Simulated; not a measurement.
# CH5AlOS: single points with varied inputs

How do the results and run time of CH5AlOS respond when the settings are drawn wide?

Computed with an electronic-structure code, Gaussian basis. Level: the settings change from run to run.

## 1. The relaxed structure

The structure was relaxed beforehand with PBE0-D4 in a triple-zeta def2 set.

9 atoms, charge 0, spin multiplicity 1.

Atoms are counted from 1 here; the program's logs count them from 0.

Bond lengths: O1–C2 1.468 Å, O1–Al4 1.983 Å, O1–H5 0.964 Å, C2–S3 1.799 Å, C2–H6 1.092 Å, C2–H7 1.090 Å, S3–Al4 2.262 Å, Al4–H8 1.584 Å, Al4–H9 1.594 Å. Angles: C2–O1–Al4 96.8°, C2–O1–H5 111.4°, Al4–O1–H5 120.9°, O1–C2–S3 104.9°, O1–C2–H6 108.1°, O1–C2–H7 108.2°, S3–C2–H6 112.6°, S3–C2–H7 112.2°, H6–C2–H7 110.5°, C2–S3–Al4 78.8°, O1–Al4–S3 75.2°, O1–Al4–H8 112.3°, O1–Al4–H9 101.2°, S3–Al4–H8 118.4°, S3–Al4–H9 117.5°, H8–Al4–H9 120.0°.

## 2. RPBE/pcseg-2

This run has a grid of angular degree 23, D3(BJ) dispersion.

in.yaml reads:

```yaml
crystal:
  periodic: [false, false, false]
  atoms:
    - {symbol: O, position_ang: [-0.537665, 0.160685, -0.718808]}
    - {symbol: C, position_ang: [0.803179, 0.736894, -0.558019]}
    - {symbol: S, position_ang: [1.692399, -0.439780, 0.471834]}
    - {symbol: Al, position_ang: [-0.448782, -1.077970, 0.826625]}
    - {symbol: H, position_ang: [-1.212677, 0.847789, -0.764893]}
    - {symbol: H, position_ang: [0.697981, 1.714519, -0.083403]}
    - {symbol: H, position_ang: [1.250457, 0.837938, -1.546591]}
    - {symbol: H, position_ang: [-0.869498, -2.554767, 0.439270]}
    - {symbol: H, position_ang: [-1.286893, -0.271607, 1.916784]}
basis:
  gaussian: {orbitals: pcseg-2, final_grid: {core_spheres: 8, valence_spheres: 7, degree: 23}}
hamiltonian: {xc: {name: RPBE}, dispersion: d3bj}
```

The run is started by

```bash
$ dft run in.yaml --threads 2 --pin off --events-out ev --progress --plain --max-ram 4352MiB
```

The log of the run:

```text
Functional definition: RPBE
  name "RPBE"
  cite "Hammer, Hansen & Nørskov, Phys. Rev. B 59, 7413 (1999) doi:10.1103/PhysRevB.59.7413"
  cite "Perdew, Burke & Ernzerhof, Phys. Rev. Lett. 77, 3865 (1996) doi:10.1103/PhysRevLett.77.3865"
  parameter kappa = 0.804
  parameter beta = 0.06672455060314922
  exchange = rpbe_x(kappa = kappa, mu = beta*pi^2/3)
  correlation = pbe_c(beta = beta)
1084 factors; their error is unknown
mean field evaluation 1: about -20592.2113 eV, gradient 5.7e1 eV
mean field evaluation 2: about -20576.5914 eV, gradient 1.0e2 eV
mean field evaluation 4: about -20598.9967 eV, gradient 6.6e0 eV
mean field evaluation 8: about -20599.0854 eV, gradient 1.6e-1 eV
mean field evaluation 16: about -20599.0425 eV, gradient 2.4e-4 eV
mean field -20599.04245279 eV, -757.0008476076 hartree, gradient 6.4e-5 eV, S^2 0.000000; 0 other end points of the search recorded, 0 dependent functions left out
reference -20599.04250127 eV, -757.0008493892 hartree; 24, 24 occupied and 174, 174 virtual orbitals, 1084 factors
Total energy: -20600.33449575 eV, -757.0483293105 hartree
```

Wall time 1.4 s (2 threads of Arm Neoverse V2, shared host).

## 3. SPW92/cc-pVTZ

Set apart from the defaults: charge -1, multiplicity 2, atoms shaken by 0.03 Å, a grid of angular degree 47, a point charge of 0.50 e beside it.

in.yaml reads:

```yaml
crystal:
  periodic: [false, false, false]
  atoms:
    - {symbol: O, position_ang: [-0.573533, 0.220887, -0.741786]}
    - {symbol: C, position_ang: [0.837310, 0.702572, -0.535099]}
    - {symbol: S, position_ang: [1.713954, -0.431044, 0.452761]}
    - {symbol: Al, position_ang: [-0.460905, -1.078610, 0.797716]}
    - {symbol: H, position_ang: [-1.225989, 0.823371, -0.773313]}
    - {symbol: H, position_ang: [0.713237, 1.759706, -0.137188]}
    - {symbol: H, position_ang: [1.213947, 0.782804, -1.547276]}
    - {symbol: H, position_ang: [-0.832008, -2.509113, 0.455630]}
    - {symbol: H, position_ang: [-1.302436, -0.255353, 1.924373]}
basis:
  gaussian: {orbitals: cc-pVTZ, final_grid: {core_spheres: 20, valence_spheres: 16, degree: 47}, point_charges: [{charge: 0.50, position_ang: [4.379, 0.292, -0.566]}]}
total_charge: -1
magnetization: {spin_polarized: true, initial_magnetization: 1}
hamiltonian: {xc: {name: SPW92}}
output: {forces: true}
```

Same command.

The log of the run:

```text
Functional definition: SPW92
  name "SPW92"
  cite "Dirac, Proc. Camb. Phil. Soc. 26, 376 (1930) doi:10.1017/S0305004100016108"
  cite "Slater, Phys. Rev. 81, 385 (1951) doi:10.1103/PhysRev.81.385"
  cite "Perdew & Wang, Phys. Rev. B 45, 13244 (1992) doi:10.1103/PhysRevB.45.13244"
  exchange = slater_x
  correlation = pw_c
1172 factors; their error is unknown
mean field evaluation 1: about -20507.4861 eV, gradient 2.0e1 eV
mean field evaluation 2: about -20506.7085 eV, gradient 2.1e1 eV
mean field evaluation 4: about -20510.1059 eV, gradient 3.2e0 eV
mean field evaluation 8: about -20510.1437 eV, gradient 1.9e-1 eV
mean field evaluation 16: about -20510.1109 eV, gradient 3.2e-4 eV
mean field evaluation 32: about -20509.6173 eV, gradient 1.6e0 eV
mean field -20510.11094672 eV, -753.7326750395 hartree, gradient 1.9e-5 eV, S^2 0.750945; 3 other end points of the search recorded, 0 dependent functions left out
the calculation of the forces begins
reference -20510.11098692 eV, -753.7326765168 hartree; 25, 24 occupied and 173, 174 virtual orbitals, 1172 factors
Total energy: -20510.11098692 eV, -753.7326765168 hartree
Atom 0 at    -0.573533     0.220887    -0.741786 Å, force     5.188194    -5.868345     0.651434 eV/Å
Atom 1 at     0.837310     0.702572    -0.535099 Å, force    -0.449520     2.505725    -0.793104 eV/Å
Atom 2 at     1.713954    -0.431044     0.452761 Å, force     0.569386    -0.243244     0.362850 eV/Å
Atom 3 at    -0.460905    -1.078610     0.797716 Å, force    -0.565933     0.868542     0.737305 eV/Å
Atom 4 at    -1.225989     0.823371    -0.773313 Å, force    -4.598154     4.802071     0.040797 eV/Å
Atom 5 at     0.713237     1.759706    -0.137188 Å, force     0.146345    -0.736529    -0.005502 eV/Å
Atom 6 at     1.213947     0.782804    -1.547276 Å, force     0.345539     0.027710    -0.682280 eV/Å
Atom 7 at    -0.832008    -2.509113     0.455630 Å, force    -0.303708    -1.113766    -0.484175 eV/Å
Atom 8 at    -1.302436    -0.255353     1.924373 Å, force     0.212456    -0.061987    -0.045232 eV/Å
Dipole moment:     0.063585     0.610726    -0.519008 e Å
```

Run time: 6 s. Hardware: 2 threads of Arm Neoverse V2, shared host; peak memory 0.36 GiB.

Largest force 7.860 eV/Å, ⟨S²⟩ 0.751.

## 4. wPBEh/6-31G*

Set apart from the defaults: multiplicity 3.

in.yaml reads:

```yaml
crystal:
  periodic: [false, false, false]
  atoms:
    - {symbol: O, position_ang: [-0.537665, 0.160685, -0.718808]}
    - {symbol: C, position_ang: [0.803179, 0.736894, -0.558019]}
    - {symbol: S, position_ang: [1.692399, -0.439780, 0.471834]}
    - {symbol: Al, position_ang: [-0.448782, -1.077970, 0.826625]}
    - {symbol: H, position_ang: [-1.212677, 0.847789, -0.764893]}
    - {symbol: H, position_ang: [0.697981, 1.714519, -0.083403]}
    - {symbol: H, position_ang: [1.250457, 0.837938, -1.546591]}
    - {symbol: H, position_ang: [-0.869498, -2.554767, 0.439270]}
    - {symbol: H, position_ang: [-1.286893, -0.271607, 1.916784]}
basis:
  gaussian: {orbitals: "6-31G*"}
magnetization: {spin_polarized: true, initial_magnetization: 2}
hamiltonian: {xc: {name: wPBEh}}
output: {forces: true}
```

The command is unchanged.

The log of the run:

```text
Functional definition: wPBEh
  name "wPBEh"
  cite "Heyd, Scuseria & Ernzerhof, J. Chem. Phys. 118, 8207 (2003) doi:10.1063/1.1564060"
  cite "Krukau, Vydrov, Izmaylov & Scuseria, J. Chem. Phys. 125, 224106 (2006) doi:10.1063/1.2404663"
  cite "Heyd & Scuseria, J. Chem. Phys. 120, 7274 (2004) doi:10.1063/1.1668634"
  cite "Ernzerhof & Perdew, J. Chem. Phys. 109, 3313 (1998) doi:10.1063/1.476928"
  cite "Perdew, Burke & Ernzerhof, Phys. Rev. Lett. 77, 3865 (1996) doi:10.1103/PhysRevLett.77.3865"
  parent pbe
  parameter a = 0.25
  parameter omega = 0.11/bohr
  exchange = wpbe_x - a*pbe_x_sr(omega) + a*exact_x_sr(omega)
  correlation = pbe_c
766 factors; integrals over basis functions are off by at most 6.2e-4 eV
109 factors; integrals over basis functions are off by at most 3.0e-7 eV
mean field evaluation 1: about -20579.6726 eV, gradient 2.9e1 eV
mean field evaluation 2: about -20564.2009 eV, gradient 6.2e1 eV
mean field evaluation 4: about -20583.1099 eV, gradient 4.5e0 eV
mean field evaluation 8: about -20583.4949 eV, gradient 1.0e0 eV
mean field evaluation 16: about -20583.5023 eV, gradient 5.4e-3 eV
mean field evaluation 32: about -20583.5023 eV, gradient 2.6e-5 eV
mean field -20583.50226132 eV, -756.4297561044 hartree, gradient 2.6e-5 eV, S^2 2.005104; 5 other end points of the search recorded, 0 dependent functions left out
the calculation of the forces begins
reference -20583.50230785 eV, -756.4297578146 hartree; 25, 23 occupied and 53, 55 virtual orbitals, 766 factors
Total energy: -20583.50230785 eV, -756.4297578146 hartree
Atom 0 at    -0.537665     0.160685    -0.718808 Å, force     1.086931    -0.831387    -0.065584 eV/Å
Atom 1 at     0.803179     0.736894    -0.558019 Å, force     0.190096     1.137859    -1.257206 eV/Å
Atom 2 at     1.692399    -0.439780     0.471834 Å, force     0.001673    -0.058512     0.486423 eV/Å
Atom 3 at    -0.448782    -1.077970     0.826625 Å, force    -0.896541    -1.154240     0.854624 eV/Å
Atom 4 at    -1.212677     0.847789    -0.764893 Å, force    -0.742588     0.669761     0.094019 eV/Å
Atom 5 at     0.697981     1.714519    -0.083403 Å, force     0.194325     0.117335     0.130011 eV/Å
Atom 6 at     1.250457     0.837938    -1.546591 Å, force     0.006184     0.027794    -0.169773 eV/Å
Atom 7 at    -0.869498    -2.554767     0.439270 Å, force     0.018901    -0.153523    -0.310954 eV/Å
Atom 8 at    -1.286893    -0.271607     1.916784 Å, force     0.141019     0.244912     0.238440 eV/Å
Dipole moment:     0.329535     0.896169    -0.567498 e Å
```

Wall time 6.5 s (2 threads of Arm Neoverse V2, shared host).

Largest force 1.706 eV/Å, dipole 5.34 D, ⟨S²⟩ 2.005.

## 5. wB97/pcseg-2

Set apart from the defaults: charge -1, multiplicity 2.

Changes to in.yaml since step 4:

```diff
@@ -13,5 +13,5 @@
 basis:
-  gaussian: {orbitals: "6-31G*"}
-magnetization: {spin_polarized: true, initial_magnetization: 2}
-hamiltonian: {xc: {name: wPBEh}}
-output: {forces: true}
+  gaussian: {orbitals: pcseg-2}
+total_charge: -1
+magnetization: {spin_polarized: true, initial_magnetization: 1}
+hamiltonian: {xc: {name: wB97}}
```

Same command.

The log of the run:

```text
Functional definition: wB97
  name "wB97"
  cite "Chai & Head-Gordon, J. Chem. Phys. 128, 084106 (2008) doi:10.1063/1.2834918"
  cite "Becke, J. Chem. Phys. 107, 8554 (1997) doi:10.1063/1.475007"
  parameter omega = 0.4/bohr
  parameter cx1 = 1.13116
  parameter cx2 = -2.74915
  parameter cx3 = 12.0900
  parameter cx4 = -5.71642
  parameter css1 = -2.55352
  parameter css2 = 11.8926
  parameter css3 = -26.9452
  parameter css4 = 17.0927
  parameter cos1 = 3.99051
  parameter cos2 = -17.0066
  parameter cos3 = 1.07292
  parameter cos4 = 8.88211
  # The coefficients of nought are those of the uniform gas.
  exchange = spin_sum(e_x_unif_sr(omega)*poly(b97_u_x, 1, cx1, cx2, cx3, cx4)) + exact_x_lr(omega)
  correlation = spin_sum(e_c_pw_same_spin*poly(b97_u_same, 1, css1, css2, css3, css4))
      + integral(e_c_pw_opposite_spin*poly(b97_u_opposite, 1, cos1, cos2, cos3, cos4))
1084 factors; their error is unknown
341 factors; integrals over basis functions are off by at most 4.2e-5 eV
mean field evaluation 1: about -20597.2625 eV, gradient 1.6e1 eV
mean field evaluation 2: about -20598.3807 eV, gradient 9.9e0 eV
mean field evaluation 4: about -20598.8399 eV, gradient 7.0e-1 eV
mean field evaluation 8: about -20598.8743 eV, gradient 2.8e-1 eV
mean field evaluation 16: about -20598.8443 eV, gradient 1.5e-2 eV
mean field evaluation 32: about -20598.3683 eV, gradient 3.0e0 eV
mean field -20598.84432883 eV, -756.9935666864 hartree, gradient 2.1e-5 eV, S^2 0.751963; 4 other end points of the search recorded, 0 dependent functions left out
reference -20598.84432770 eV, -756.9935666450 hartree; 25, 24 occupied and 173, 174 virtual orbitals, 1084 factors
Total energy: -20598.84432770 eV, -756.9935666450 hartree
```

Wall time 25 s (2 threads of Arm Neoverse V2, shared host); peak memory 0.64 GiB.

⟨S²⟩ 0.752.

## 6. BHLYP/def2-SVP

This run has atoms shaken by 0.03 Å, D4 dispersion, high accuracy.

in.yaml reads:

```yaml
crystal:
  periodic: [false, false, false]
  atoms:
    - {symbol: O, position_ang: [-0.547198, 0.134791, -0.735076]}
    - {symbol: C, position_ang: [0.831795, 0.697843, -0.563150]}
    - {symbol: S, position_ang: [1.679380, -0.425537, 0.478802]}
    - {symbol: Al, position_ang: [-0.397385, -1.069769, 0.852977]}
    - {symbol: H, position_ang: [-1.202014, 0.861314, -0.797684]}
    - {symbol: H, position_ang: [0.701189, 1.675676, -0.098674]}
    - {symbol: H, position_ang: [1.228834, 0.835062, -1.601227]}
    - {symbol: H, position_ang: [-0.891721, -2.538481, 0.482950]}
    - {symbol: H, position_ang: [-1.297895, -0.260350, 1.945655]}
basis:
  gaussian: {orbitals: def2-SVP}
hamiltonian: {xc: {name: BHLYP}, dispersion: d4}
accuracy: high
output: {forces: true}
```

The command is unchanged.

The log of the run:

```text
Functional definition: BHLYP
  name "BHLYP"
  cite "Becke, J. Chem. Phys. 98, 1372 (1993) doi:10.1063/1.464304"
  cite "Becke, Phys. Rev. A 38, 3098 (1988) doi:10.1103/PhysRevA.38.3098"
  cite "Lee, Yang & Parr, Phys. Rev. B 37, 785 (1988) doi:10.1103/PhysRevB.37.785"
  parameter a = 0.5
  exchange = (1 - a)*b88_x + a*exact_x
  correlation = lyp_c
2013 factors; integrals over basis functions are off by at most 4.0e-9 eV
mean field evaluation 1: about -20586.6458 eV, gradient 2.9e1 eV
mean field evaluation 2: about -20586.9389 eV, gradient 2.9e1 eV
mean field evaluation 4: about -20588.3445 eV, gradient 9.9e-1 eV
mean field evaluation 8: about -20588.7625 eV, gradient 2.2e-1 eV
mean field evaluation 16: about -20588.7627 eV, gradient 7.2e-5 eV
mean field -20588.76265320 eV, -756.6230719405 hartree, gradient 2.9e-8 eV, S^2 0.000000; 0 other end points of the search recorded, 0 dependent functions left out
the calculation of the forces begins
reference -20588.76268181 eV, -756.6230729919 hartree; 24, 24 occupied and 65, 65 virtual orbitals, 2013 factors
Total energy: -20589.01695350 eV, -756.6324173044 hartree
Atom 0 at    -0.547198     0.134791    -0.735076 Å, force     0.240019     1.081514     0.347004 eV/Å
Atom 1 at     0.831795     0.697843    -0.563150 Å, force    -1.266278     0.801819    -1.780281 eV/Å
Atom 2 at     1.679380    -0.425537     0.478802 Å, force     1.241275    -0.603220     0.395092 eV/Å
Atom 3 at    -0.397385    -1.069769     0.852977 Å, force    -1.486893    -0.229070     0.306613 eV/Å
Atom 4 at    -1.202014     0.861314    -0.797684 Å, force     0.599231    -0.894127     0.063168 eV/Å
Atom 5 at     0.701189     1.675676    -0.098674 Å, force     0.051449     0.123571    -0.031007 eV/Å
Atom 6 at     1.228834     0.835062    -1.601227 Å, force    -0.023533    -0.251824     0.971145 eV/Å
Atom 7 at    -0.891721    -2.538481     0.482950 Å, force     0.221179     0.196408     0.071108 eV/Å
Atom 8 at    -1.297895    -0.260350     1.945655 Å, force     0.423551    -0.225072    -0.342840 eV/Å
Dipole moment:    -0.186345     0.706985    -0.471985 e Å
```

Wall time 6 s (2 threads of Arm Neoverse V2, shared host); peak memory 0.31 GiB.

Largest force 2.327 eV/Å, dipole 4.18 D.

## 7. r2SCAN0/def2-TZVPP

Set apart from the defaults: charge +1, multiplicity 2, coordinates scaled by 1.25, D4 dispersion.

in.yaml reads:

```yaml
crystal:
  periodic: [false, false, false]
  atoms:
    - {symbol: O, position_ang: [-0.672081, 0.200857, -0.898510]}
    - {symbol: C, position_ang: [1.003974, 0.921118, -0.697523]}
    - {symbol: S, position_ang: [2.115499, -0.549725, 0.589793]}
    - {symbol: Al, position_ang: [-0.560978, -1.347463, 1.033281]}
    - {symbol: H, position_ang: [-1.515847, 1.059736, -0.956116]}
    - {symbol: H, position_ang: [0.872476, 2.143149, -0.104253]}
    - {symbol: H, position_ang: [1.563071, 1.047422, -1.933239]}
    - {symbol: H, position_ang: [-1.086872, -3.193459, 0.549088]}
    - {symbol: H, position_ang: [-1.608616, -0.339508, 2.395979]}
basis:
  gaussian: {orbitals: def2-TZVPP}
total_charge: 1
magnetization: {spin_polarized: true, initial_magnetization: 1}
hamiltonian: {xc: {name: r2SCAN0}, dispersion: d4}
output: {forces: true}
```

The command is unchanged.

The log of the run:

```text
Functional definition: r2SCAN0
  name "r2SCAN0"
  cite "Bursch, Neugebauer, Ehlert & Grimme, J. Chem. Phys. 156, 134105 (2022) doi:10.1063/5.0086040"
  cite "Furness, Kaplan, Ning, Perdew & Sun, J. Phys. Chem. Lett. 11, 8208 (2020) doi:10.1021/acs.jpclett.0c02405"
  cite "Furness, Kaplan, Ning, Perdew & Sun, J. Phys. Chem. Lett. 11, 9248 (2020) doi:10.1021/acs.jpclett.0c03077"
  parent r2scan
  parameter a = 0.25
  parameter k0 = 0.174
  parameter k1 = 0.065
  parameter a1 = 4.9479
  exchange = (1 - a)*r2scan_x(k0 = k0, k1 = k1, a1 = a1) + a*exact_x
  correlation = r2scan_c
1241 factors; their error is unknown
mean field evaluation 1: about -20565.1095 eV, gradient 5.6e1 eV
mean field evaluation 2: about -20417.7099 eV, gradient 1.4e2 eV
mean field evaluation 4: about -20571.9433 eV, gradient 3.0e1 eV
mean field evaluation 8: about -20580.1593 eV, gradient 1.4e0 eV
mean field evaluation 16: about -20580.2049 eV, gradient 1.5e-2 eV
mean field evaluation 32: about -20580.2049 eV, gradient 6.5e-5 eV
mean field -20580.20494122 eV, -756.3085818261 hartree, gradient 6.2e-6 eV, S^2 0.767372; 4 other end points of the search recorded, 0 dependent functions left out
the calculation of the forces begins
reference -20580.20495528 eV, -756.3085823427 hartree; 24, 23 occupied and 192, 193 virtual orbitals, 1241 factors
Total energy: -20580.26111784 eV, -756.3106462785 hartree
Atom 0 at    -0.672081     0.200857    -0.898510 Å, force     0.376384     4.233001     1.187835 eV/Å
Atom 1 at     1.003974     0.921118    -0.697523 Å, force    -1.030700     1.582579    -1.042939 eV/Å
Atom 2 at     2.115499    -0.549725     0.589793 Å, force    -3.121620     2.129826    -1.936804 eV/Å
Atom 3 at    -0.560978    -1.347463     1.033281 Å, force    -1.926282    -0.197096     0.118390 eV/Å
Atom 4 at    -1.515847     1.059736    -0.956116 Å, force     4.361363    -3.858304     0.461247 eV/Å
Atom 5 at     0.872476     2.143149    -0.104253 Å, force     0.487647    -4.422758    -1.690997 eV/Å
Atom 6 at     1.563071     1.047422    -1.933239 Å, force    -1.975313    -0.887453     4.274790 eV/Å
Atom 7 at    -1.086872    -3.193459     0.549088 Å, force     1.059753     2.631092     0.503371 eV/Å
Atom 8 at    -1.608616    -0.339508     2.395979 Å, force     1.768768    -1.210886    -1.874895 eV/Å
Dipole moment:     0.039315     0.598103    -0.167142 e Å
```

It took 49 s on 2 threads of Arm Neoverse V2, shared host; peak memory 0.94 GiB.

Largest force 5.841 eV/Å, ⟨S²⟩ 0.767.

## 8. wB97X/def2-SVP

Options: a grid of angular degree 47.

in.yaml reads:

```yaml
crystal:
  periodic: [false, false, false]
  atoms:
    - {symbol: O, position_ang: [-0.537665, 0.160685, -0.718808]}
    - {symbol: C, position_ang: [0.803179, 0.736894, -0.558019]}
    - {symbol: S, position_ang: [1.692399, -0.439780, 0.471834]}
    - {symbol: Al, position_ang: [-0.448782, -1.077970, 0.826625]}
    - {symbol: H, position_ang: [-1.212677, 0.847789, -0.764893]}
    - {symbol: H, position_ang: [0.697981, 1.714519, -0.083403]}
    - {symbol: H, position_ang: [1.250457, 0.837938, -1.546591]}
    - {symbol: H, position_ang: [-0.869498, -2.554767, 0.439270]}
    - {symbol: H, position_ang: [-1.286893, -0.271607, 1.916784]}
basis:
  gaussian: {orbitals: def2-SVP, final_grid: {core_spheres: 20, valence_spheres: 16, degree: 47}}
hamiltonian: {xc: {name: wB97X}}
```

The command is unchanged.

The log of the run:

```text
Functional definition: wB97X
  name "wB97X"
  cite "Chai & Head-Gordon, J. Chem. Phys. 128, 084106 (2008) doi:10.1063/1.2834918"
  cite "Becke, J. Chem. Phys. 107, 8554 (1997) doi:10.1063/1.475007"
  parameter omega = 0.3/bohr
  parameter cx = 0.157706
  parameter cx1 = 0.726479
  parameter cx2 = 1.04760
  parameter cx3 = -5.70635
  parameter cx4 = 13.2794
  parameter css1 = -4.33879
  parameter css2 = 18.2308
  parameter css3 = -31.7430
  parameter css4 = 17.2901
  parameter cos1 = 2.37031
  parameter cos2 = -11.3995
  parameter cos3 = 6.58405
  parameter cos4 = -3.78132
  # The coefficients of nought are those of the uniform gas.
  exchange = spin_sum(e_x_unif_sr(omega)*poly(b97_u_x, 1 - cx, cx1, cx2, cx3, cx4)) + cx*exact_x_sr(omega)
      + exact_x_lr(omega)
  correlation = spin_sum(e_c_pw_same_spin*poly(b97_u_same, 1, css1, css2, css3, css4))
      + integral(e_c_pw_opposite_spin*poly(b97_u_opposite, 1, cos1, cos2, cos3, cos4))
850 factors; integrals over basis functions are off by at most 1.5e-3 eV
267 factors; integrals over basis functions are off by at most 8.6e-6 eV
mean field evaluation 1: about -20587.7898 eV, gradient 3.0e1 eV
mean field evaluation 2: about -20588.4260 eV, gradient 2.7e1 eV
mean field evaluation 4: about -20589.5979 eV, gradient 9.4e-1 eV
mean field evaluation 8: about -20589.7034 eV, gradient 7.3e-2 eV
mean field evaluation 16: about -20589.7034 eV, gradient 6.2e-5 eV
mean field -20589.70340552 eV, -756.6576439506 hartree, gradient 6.2e-5 eV, S^2 0.000000; 0 other end points of the search recorded, 0 dependent functions left out
reference -20589.70337347 eV, -756.6576427728 hartree; 24, 24 occupied and 65, 65 virtual orbitals, 850 factors
Total energy: -20589.70337347 eV, -756.6576427728 hartree
```

It took 2.8 s on 2 threads of Arm Neoverse V2, shared host.

[end of part 1 of 2]
